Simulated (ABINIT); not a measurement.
Input of an ABINIT 10.8.3 (patched build) run:

Contents of run.abi:

```
# Pseudopotentials
pp_dirpath "./"
pseudos "Lu.GGA_PBE-JTH.xml, Cd.GGA_PBE-JTH.xml"

# Structure
acell 6.880474017 6.880474017 6.880474017
rprim
     1.0000000000     0.0000000000     0.0000000000
     0.0000000000     1.0000000000     0.0000000000
     0.0000000000     0.0000000000     1.0000000000
ntypat 2
znucl 71 48
natom 2
typat 1 2
xcart
     1.8102856889     1.7854104449     1.8742251152
    -0.0464117002     0.0056180476     0.0008519917 Angstrom
chkprim 0
chksymtnons 0
tolsym 1.0e-6

# Plane-wave basis
ecut 625.861884 eV
pawecutdg 45.0

# k points
kptopt 1
ngkpt 7 7 7
nshiftk 1
shiftk 0.0 0.0 0.0

# Exchange and correlation
ixc 11

# Bands and occupations
nband 23
occopt 3
tsmear 0.00183747

# SCF cycle
nstep 100
tolvrs 1.0e-9

# Output
iomode 3
prtwf 0
prteig 0
prtebands 0
enunit 2
prtden 1
prtvha 1
prtvclmb 1
prtpot 1
```

Potentials or basis: JTH PAW PBE v2.0.

Command:

```sh
$ abinit run.abi > log 2>&1
```

Q: Predict the pressure.

A: -0.1 GPa.

Q: Estimate the band gap on the k mesh.

A: None (metal or under the smearing width).

Q: What does it give for the largest force?

A: 0.253 eV/Å.

Stress tensor (GPa, compression positive):
```
-0.09 -0.06  0.07
-0.06 -0.10 -0.08
 0.07 -0.08 -0.12
```

Spin-orbit coupling is left out, which matters for the levels of Lu.

The PBE single point behind this (2 atoms in its input) took 16 min (wall time) on one thread of Arm Neoverse V1. The host was shared, so the time is rough.
